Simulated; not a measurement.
# Zr2Ir: elastic constants

This session takes Zr2Ir and sets out to find the equilibrium cell, tighten the relaxation for response calculations and get the elastic tensor.

Method: DFT PBEsol, scalar-relativistic, plane waves, PAW.

## (1) The starting structure

It takes space group I4/mcm (No. 140, tetragonal). The conventional cell has a = 6.502 Å, b = 6.502 Å, c = 5.794 Å, α = 90.00°, β = 90.00°, γ = 90.00°. Zr (site symmetry m2m) is surrounded by 4 Ir at 2.81 Å and 3 Zr at 3.20 to 3.22 Å. Around Ir (site symmetry 422) lie 8 Zr at 2.81 Å and 2 Ir at 2.90 Å.

Coordinates:

```xyz
6
Lattice="-3.2509 3.2509 2.8968 3.2509 -3.2509 2.8968 3.2509 3.2509 -2.8968" Properties=species:S:1:pos:R:3 pbc="T T T"
Zr    1.1311    4.3820    0.0000
Zr    2.1197   -1.1311    2.8968
Zr    1.1311    2.1197    2.8968
Zr    2.1197    1.1311    0.0000
Ir    0.0000    0.0000    4.3453
Ir    0.0000    0.0000    1.4484
```

The structure comes from the Materials Project (structure only).

(A quick probe on a coarse mesh, which set the mesh and smearing, is not shown.)

## (3) Full relaxation

The input, input.yaml:

```yaml
crystal:
  lattice:
    - [-3.25088755, 3.25088755, 2.89683748]
    - [3.25088755, -3.25088755, 2.89683748]
    - [3.25088755, 3.25088755, -2.89683748]
  atoms:
    - { symbol: Zr, position: [0.67397406, 0.17397406, 0.84794812] }
    - { symbol: Zr, position: [0.32602594, 0.82602594, 0.15205188] }
    - { symbol: Zr, position: [0.82602594, 0.67397406, 0.5] }
    - { symbol: Zr, position: [0.17397406, 0.32602594, 0.5] }
    - { symbol: Ir, position: [0.75, 0.75, 0.0] }
    - { symbol: Ir, position: [0.25, 0.25, 0.0] }
basis:
  ecutwfc: 420
kpoints:
  mp_grid: { grid: [8, 8, 8] }
hamiltonian:
  xc: pbesol
scf:
  occupations: { method: gaussian, width: 0.1 }
output:
  forces: true
  stress: true
  eigenvalues: true
  write_density: true
  write_potential: true
  elf: true
  volumetric_format: npy
relax:
  adjacent_minimum: "off"
  f_tol: 0.005
  max_steps: 80
  cell: { stress_tol: 0.05 }
```

The run is started by

```
> dft run input.yaml --threads 2 --pin off --max-ram 5120MiB --backend cpu --events-out ev --progress --plain --runs-dir out
```

Further runs follow: tight relaxation for the response runs, with the smearing for a metal; elastic constants, atoms relaxed.

What does the calculation give? Wanted: relaxed cell; volume; formation energy; C11, C12, C44; C33, C13, C66; B, G, E; Poisson ratio; Debye temperature.

The runs gave:

```
                                                               quantity                                                                      value
                                            relaxed cell (conventional)  a = 6.478 Å, b = 6.478 Å, c = 5.620 Å, α = 90.00°, β = 90.00°, γ = 90.00°
                                                   space group (0.01 Å)                                                           I4/mcm (No. 140)
                                                                 volume                                                              19.65 Å³/atom
formation energy (elements from runs with the same settings, not shown)                                                              -0.66 eV/atom
                                            C11, C12, C44 (relaxed-ion)                                                           203, 164, 33 GPa
                                            C33, C13, C66 (relaxed-ion)                                                            215, 95, 35 GPa
                                           B, G, E (Hill) (relaxed-ion)                                                            147, 35, 98 GPa
                                            Poisson ratio (relaxed-ion)                                                                       0.39
                                                      Debye temperature                                                                      228 K
```

What this shows: Relaxation lowered the volume by 3.7 %. Against the measured lattice constant c of Zr2Ir, 5.66 Å (300 K; “Superconducting ground state of nonsymmorphic superconducting compound Zr2Ir”, 2021, arxiv:2106.00268), the calculated 5.620 Å is off by -0.7 %. That is the cell relaxed with PBEsol, without thermal expansion or zero-point motion. The tensor is positive definite (least eigenvalue 33 GPa), so the crystal resists every homogeneous strain. B/G = 4.18 lies over 1.75, which by Pugh's rule of thumb suggests ductile behaviour; Young's modulus ranges from about 69 to 165 GPa with direction. Measured Debye temperature of Zr2Ir: 209 K (“Superconducting ground state of nonsymmorphic superconducting compound Zr2Ir”, 2021, arxiv:2106.00268). This calculation gives 228 K (+8.9 %). The runs treat Ir without spin-orbit coupling.

**Sources of the measured values.**

“Superconducting ground state of nonsymmorphic superconducting compound Zr2Ir”, 2021, arxiv:2106.00268 reports, for a bulk crystal of Zr2Ir: debye temperature 209 ± 2 K; lattice constant c 5.66 ± 0.01 Å at 300 K.

Wall time of the runs with 6 atoms in the input: PBEsol single point, 2.3 s; PBEsol cell relaxation (2 runs), 68 to 73 s each; PBEsol elastic-constant run, 11 min. They ran on 2 threads of Arm Neoverse V2. The times give a sense of scale, and aren't a controlled comparison. The hosts were shared, and the program was a development build.
